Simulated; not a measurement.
# K3Pd: energies, forces and stress near the listed structure, part 2 of 2

How do energy, forces, pressure and gap of K3Pd change under moves of single atoms, further strains and shifts, swapped elements, other functionals? Each case is one self-consistent run.

DFT PBE, scalar-relativistic, plane waves, PAW. Earlier steps stand in the parts before.

### 6 Substitution of an element, cell strained: Pd → Pt, first probe

Against the listed cell: Pt takes all sites of Pd, and lengths are scaled by 0.998 as a first guess of the size; strain xx, yy, zz, yz, xz, xy = -1.6, -1.6, -1.6, +0.0, +0.0, +0.0 %.

Input file input.yaml:

```yaml
crystal:
  lattice:
    - [5.3466833592, 0.0, 0.0]
    - [0.0, 5.3466833592, 0.0]
    - [0.0, 0.0, 5.3466833592]
  atoms:
    - { symbol: K, position: [0.5, 0.5, 0.0] }
    - { symbol: K, position: [0.5, 0.0, 0.5] }
    - { symbol: K, position: [0.0, 0.5, 0.5] }
    - { symbol: Pt, position: [0.0, 0.0, 0.0] }
basis:
  ecutwfc: 420
kpoints:
  mp_grid: { grid: [4, 4, 4] }
hamiltonian:
  xc: pbe
scf:
  occupations: { method: gaussian, width: 0.1 }
output:
  forces: true
  stress: true
  eigenvalues: true
```

Started as:

```
dft run input.yaml --threads 1 --pin off --max-ram 1331MiB --backend cpu --events-out ev --progress --plain --runs-dir out
```

Output (excerpt; [...] marks lines left out):

```text
Warning: RAYON_NUM_THREADS=1 ignored (pool sized by the plan → 1); use --threads N
[...]
Pseudopotentials: kind: paw
Pseudopotential: K, paw, valence charge 9, recommended cutoff 420 eV (normal), K.paw
Pseudopotential: Pt, paw, valence charge 18, recommended cutoff 420 eV (normal), Pt.paw
Functional definition: PBE
[...]
Crystal: 4 atoms, lattice volume = 152.846 Å³
Basis set: ecut = 420 eV, 2945 PW (Γ), exchange–correlation on 72×72×72 points (8 copies of the dense FFT grid, shifted against one another)
Bands: 27, of which v1, the nominal top of the filled ones, is band 23 counted from 1 (22 counted from 0)
Symmetry: 48 space group operations
Space group: Pm-3m (ITA 221), of the structure as read, at distance tolerance 5.3e-5 Å
k-points: 10 of 64
[...]
SCF iter   1: F=—  HF=-17135.597547 eV  |F-HF|=—  |Δ(HF+E_count)|=         —  Δρ=2.37e-3  dr2=1.54e-2  ethr=1.77e-3  ⟨swp⟩=6.3  Hψ=1137  notcnv=0
[...]
SCF iter   7: F=-17135.596932 eV  HF=-17135.596932 eV  |F-HF|=2.00e-8  |Δ(HF+E_count)|=   3.57e-7  Δρ=4.56e-6  dr2=3.86e-8  ethr=2.22e-10  ⟨swp⟩=6.0  Hψ=1114  notcnv=0
[...]
SCF converged after 7 iterations
Free energy (F): -17135.596932 eV
[...]
E sigma→0 (E₀):  -17135.584399 eV
Entropy (-TS):   -0.025066 eV (-6.266 meV/atom)
Fermi energy:    5.314304 eV
[...]
--- Forces (eV/Å), atoms counted from 1 ---
  atom   1  K      0.00000000    -0.00000000    -0.00000000
  atom   2  K     -0.00000000    -0.00000000     0.00000000
  atom   3  K      0.00000000     0.00000000     0.00000000
  atom   4  Pt    -0.00000000     0.00000000     0.00000000
[...]
--- Stress (GPa, compression-positive) ---
       -0.717657       0.000000       0.000000
        0.000000      -0.717657      -0.000000
        0.000000      -0.000000      -0.717657
  P = ⅓ Tr σ = -0.7177 GPa (-7.177 kbar)
--- Band table (eV; the first three rows and the last of 10) ---
[... band rows left out ...]
[...]
```

Run time: 4.3 s. Hardware: 1 thread of an x86-64 CPU, shared host; peak memory 0.39 GiB.

### 7 One element swapped, cell strained: Pd → Pt

input.yaml: that of step 6 with these lines changed.

```diff
@@ -13,3 +13,3 @@
 kpoints:
-  mp_grid: { grid: [4, 4, 4] }
+  mp_grid: { grid: [8, 8, 8] }
 hamiltonian:
@@ -22 +22,5 @@
   eigenvalues: true
+  write_density: true
+  write_potential: true
+  elf: true
+  volumetric_format: npy
```

Started as:

```
dft run input.yaml --threads 1 --pin off --max-ram 1331MiB --backend cpu --events-out ev --progress --plain --runs-dir out
```

Output (excerpt; [...] marks lines left out):

```text
Warning: RAYON_NUM_THREADS=1 ignored (pool sized by the plan → 1); use --threads N
[...]
[... 4 set-up lines as earlier in the session ...]
[...]
Crystal: 4 atoms, lattice volume = 152.846 Å³
Basis set: ecut = 420 eV, 2945 PW (Γ), exchange–correlation on 72×72×72 points (8 copies of the dense FFT grid, shifted against one another)
Bands: 27, of which v1, the nominal top of the filled ones, is band 23 counted from 1 (22 counted from 0)
[... 2 set-up lines as earlier in the session ...]
k-points: 35 of 512
[...]
SCF iter   1: F=—  HF=-17135.598216 eV  |F-HF|=—  |Δ(HF+E_count)|=         —  Δρ=2.38e-3  dr2=1.62e-2  ethr=1.77e-3  ⟨swp⟩=6.1  Hψ=4028  notcnv=0
[...]
SCF iter   7: F=-17135.597513 eV  HF=-17135.597513 eV  |F-HF|=1.80e-8  |Δ(HF+E_count)|=   4.44e-7  Δρ=5.60e-6  dr2=9.21e-8  ethr=2.22e-10  ⟨swp⟩=6.9  Hψ=6276  notcnv=0
[...]
SCF converged after 7 iterations
Free energy (F): -17135.597513 eV
[...]
E sigma→0 (E₀):  -17135.588710 eV
Entropy (-TS):   -0.017606 eV (-4.401 meV/atom)
Fermi energy:    5.306840 eV
[...]
--- Forces (eV/Å), atoms counted from 1 ---
  atom   1  K      0.00000000    -0.00000000     0.00000000
  atom   2  K      0.00000000    -0.00000000    -0.00000000
  atom   3  K      0.00000000    -0.00000000     0.00000000
  atom   4  Pt    -0.00000000    -0.00000000    -0.00000000
[...]
--- Stress (GPa, compression-positive) ---
       -0.695574       0.000000       0.000000
        0.000000      -0.695574       0.000000
        0.000000       0.000000      -0.695574
  P = ⅓ Tr σ = -0.6956 GPa (-6.956 kbar)
--- Band table (eV; the first three rows and the last of 35) ---
[... band rows left out ...]
[...]
```

It took 16 s on 1 thread of an x86-64 CPU, shared host; peak memory 0.43 GiB.

Density in a lattice plane of the grid's cell (edges 5.35 and 5.35 Å, at 0.000 of the third edge), which holds K and Pt.

Values in e/Å³, 12 rows by 12 columns:
```
 7.92  4.69  0.93  0.19  0.06  0.03  0.02  0.03  0.06  0.19  0.93  4.69
 1.59  0.93  0.31  0.11  0.05  0.03  0.02  0.03  0.05  0.11  0.31  0.93
 0.24  0.19  0.11  0.06  0.04  0.06  0.08  0.06  0.04  0.06  0.11  0.19
 0.07  0.06  0.05  0.04  0.12  0.43  0.72  0.43  0.12  0.04  0.05  0.06
 0.03  0.03  0.03  0.06  0.43  2.21  3.41  2.21  0.43  0.06  0.03  0.03
 0.02  0.02  0.02  0.08  0.72  3.41  4.19  3.41  0.72  0.08  0.02  0.02
 0.03  0.03  0.03  0.06  0.43  2.21  3.41  2.21  0.43  0.06  0.03  0.03
 0.07  0.06  0.05  0.04  0.12  0.43  0.72  0.43  0.12  0.04  0.05  0.06
 0.24  0.19  0.11  0.06  0.04  0.06  0.08  0.06  0.04  0.06  0.11  0.19
 1.59  0.93  0.31  0.11  0.05  0.03  0.02  0.03  0.05  0.11  0.31  0.93
 7.92  4.69  0.93  0.19  0.06  0.03  0.02  0.03  0.06  0.19  0.93  4.69
12.08  7.92  1.59  0.24  0.07  0.03  0.02  0.03  0.07  0.24  1.59  7.92
```
Columns run along the first of these edges and rows up along the second, over one cell in 12 and 12 even steps from the bottom left corner. Atoms in the plane (fractional): K at (0.50, 0.50), Pt at (0.00, 0.00).

ELF in the same plane.

Ten even steps from ' ' (0.03) to '@' (0.87):
```
######**==--------::..      ..::--------==**####
##****++==--------::..      ..::--------==++****
++++==----------::..          ..::----------==++
==------------::                  ::------------
----------::..        ......        ..::--------
--------::..      ..==++**++==..      ..::------
----::::..      --**%%@@@@@@%%**--      ..::::--
::......      ::##@@@@@@@@@@@@@@##::      ......
              ==%%@@@@%%%%%%@@@@%%==            
            ..++@@@@@@##**##@@@@@@++..          
              ==%%@@@@%%%%%%@@@@%%==            
::......      ::##@@@@@@@@@@@@@@##::      ......
----::::..      --**%%@@@@@@%%**--      ..::::--
--------::..      ..==++**++==..      ..::------
----------::..        ......        ..::--------
==------------::                  ::------------
++++==----------::..          ..::----------==++
##****++==--------::..      ..::--------==++****
######**==--------::..      ..::--------==**####
######**==--------::..      ..::--------==**####
```
Columns run along the first of these edges and rows up along the second, over one cell in 24 and 20 even steps from the bottom left corner. Atoms in the plane (fractional): K at (0.50, 0.50), Pt at (0.00, 0.00).

Both are smooth fields of the valence electrons: close to the nuclei they are not physical.

Maxima of ELF outside the ion cores: 0.88 between the atoms, 2.6 Å from K.

### 8 Changing settings: occupations.method cold, occupations.width 0.025

input.yaml: that of step 7 with these lines changed.

```diff
@@ -17,10 +17,6 @@
 scf:
-  occupations: { method: gaussian, width: 0.1 }
+  occupations: { method: cold, width: 0.025 }
 output:
   forces: true
+  eigenvalues: true
   stress: true
-  eigenvalues: true
-  write_density: true
-  write_potential: true
-  elf: true
-  volumetric_format: npy
```

Started as:

```
dft run input.yaml --threads 1 --pin off --max-ram 1331MiB --backend cpu --events-out ev --progress --plain --runs-dir out
```

Output (excerpt; [...] marks lines left out):

```text
Warning: RAYON_NUM_THREADS=1 ignored (pool sized by the plan → 1); use --threads N
[...]
[... 4 set-up lines as earlier in the session ...]
[...]
Crystal: 4 atoms, lattice volume = 152.846 Å³
Basis set: ecut = 420 eV, 2945 PW (Γ), exchange–correlation on 72×72×72 points (8 copies of the dense FFT grid, shifted against one another)
Bands: 27, of which v1, the nominal top of the filled ones, is band 23 counted from 1 (22 counted from 0)
[... 2 set-up lines as earlier in the session ...]
k-points: 35 of 512
[...]
SCF iter   1: F=—  HF=-17135.588607 eV  |F-HF|=—  |Δ(HF+E_count)|=         —  Δρ=2.37e-3  dr2=1.52e-2  ethr=1.77e-3  ⟨swp⟩=6.8  Hψ=4201  notcnv=0
[...]
SCF converged after 6 iterations
Stability not checked: this state was not tested for a lower state beside it, because cold or Methfessel-Paxton smearing, or corrected tetrahedra, fill the levels in a way that the test cannot read (fill_not_monotonic; see scf.lower_state_search)
Free energy (F): -17135.588129 eV
[...]
E sigma→0 (E₀):  -17135.588124 eV
Entropy (-TS):   -0.000014 eV (-0.004 meV/atom)
Fermi energy:    5.317810 eV
[...]
--- Forces (eV/Å), atoms counted from 1 ---
  atom   1  K      0.00000000    -0.00000000    -0.00000000
  atom   2  K      0.00000000    -0.00000000    -0.00000000
  atom   3  K      0.00000000    -0.00000000    -0.00000000
  atom   4  Pt    -0.00000000    -0.00000000    -0.00000000
[...]
--- Stress (GPa, compression-positive) ---
       -0.692656       0.000000       0.000000
        0.000000      -0.692656       0.000000
       -0.000000       0.000000      -0.692656
  P = ⅓ Tr σ = -0.6927 GPa (-6.927 kbar)
--- Band table (eV; the first three rows and the last of 35) ---
[... band rows left out ...]
[...]
```

It took 9.1 s on 1 thread of an x86-64 CPU, shared host; peak memory 0.44 GiB.

| run | ending | energy change | pressure (GPa) | gap (eV) | force (eV/Å) | cycles | time |
| --- | --- | --- | --- | --- | --- | --- | --- |
| step 7 | converged | 0 | -0.7 | 0.00 | 0.00 | 7 | 16 s |
| variant | converged | +0.1 meV/atom (σ→0) | -0.7 | 0.00 | 0.00 | 6 | 9.1 s |

Changing the smearing leaves the energy as it was (+0.1 meV/atom).

### 9 Summary of results

What follows sums up all 2 parts.

```
step                                             case  energy (meV/atom)  pressure (GPa)  largest force (eV/Å)  gap on the mesh (eV)
   2                                   one atom moved               +0.0             0.1                  0.10                  0.00
   4  another functional, on a distorted cell: r2SCAN                n/a            -0.2                  0.00                  0.00
   5             a distortion that keeps the symmetry               -1.1            -0.3                  0.00                  0.00
   7      one element swapped, cell strained: Pd → Pt                n/a            -0.7                  0.00                  0.00
```

Energies are counted from step 2, with the smearing taken to zero. Other atoms or functionals have another zero of energy (n/a). A gap of 0.00 means none on the mesh at this level.

**Reading.** Among the distorted cells of the listed formula and level the largest force, 0.10 eV/Å, acts on K3 in step 2. The distorted cells of the listed formula and level show no gap on the mesh. Spin-orbit coupling is left out for Pt.
